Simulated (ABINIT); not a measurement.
HfMoC2:

```
Hf Mo C
1.0
     3.19142    0.00000    0.00000
     0.00000    3.19142    0.00000
     0.00000    0.00000    4.48516
Hf Mo C
1 1 2
Direct
  0.00000 0.00000 0.00000
  0.50000 0.50000 0.50000
  0.50000 0.50000 0.00000
  0.00000 0.00000 0.50000
```

The cell comes from a database or a generator and needn't be the stable form of this composition.

```yaml
Program: ABINIT 10.8.3 (patched build)
Task: relaxation of cell and atoms
Functional: LDA
Potentials_or_basis: JTH PAW LDA v2.0
Cutoff: 517 eV
k_mesh: 8 × 8 × 6
Occupations: fermi-dirac, width 0.05 eV
Spin: no spin polarisation
```

At the start: pressure -14.3 GPa; volume 11.42 Å³/atom.

Question: Where does the relaxation end?

Answer: Over 4 steps the energy falls by 27.2 meV/atom and the volume is 10.86 Å³/atom (-4.9 %); space group P4/mmm (No. 123, to 0.05 Å).

Step by step:
```tsv
step	energy change (eV)	largest force (eV/Å)	pressure (GPa)	volume (Å³)
1	0.0000	0.0000	-14.34	45.68
2	-0.1065	0.0000	-2.01	43.71
3	-0.1088	0.0000	0.22	43.40
4	-0.1089	0.0000	0.05	43.42
```

Final structure:
```yaml
crystal:
  lattice:
    - [3.14574, 0.00000, 0.00000]
    - [0.00000, 3.14574, 0.00000]
    - [0.00000, 0.00000, 4.38802]
  atoms:
    - { symbol: Hf, position: [0.00000, 0.00000, 0.00000] }
    - { symbol: Mo, position: [0.50000, 0.50000, 0.50000] }
    - { symbol: C, position: [0.50000, 0.50000, 0.00000] }
    - { symbol: C, position: [0.00000, 0.00000, 0.50000] }
```

The LDA cell relaxation behind this (4 atoms in its input) took 5 min of wall time on one thread of Intel Xeon Platinum 8259CL (Skylake/Cascade Lake). Launch command: `abinit run.abi > log 2>&1`. The host was shared with other jobs.
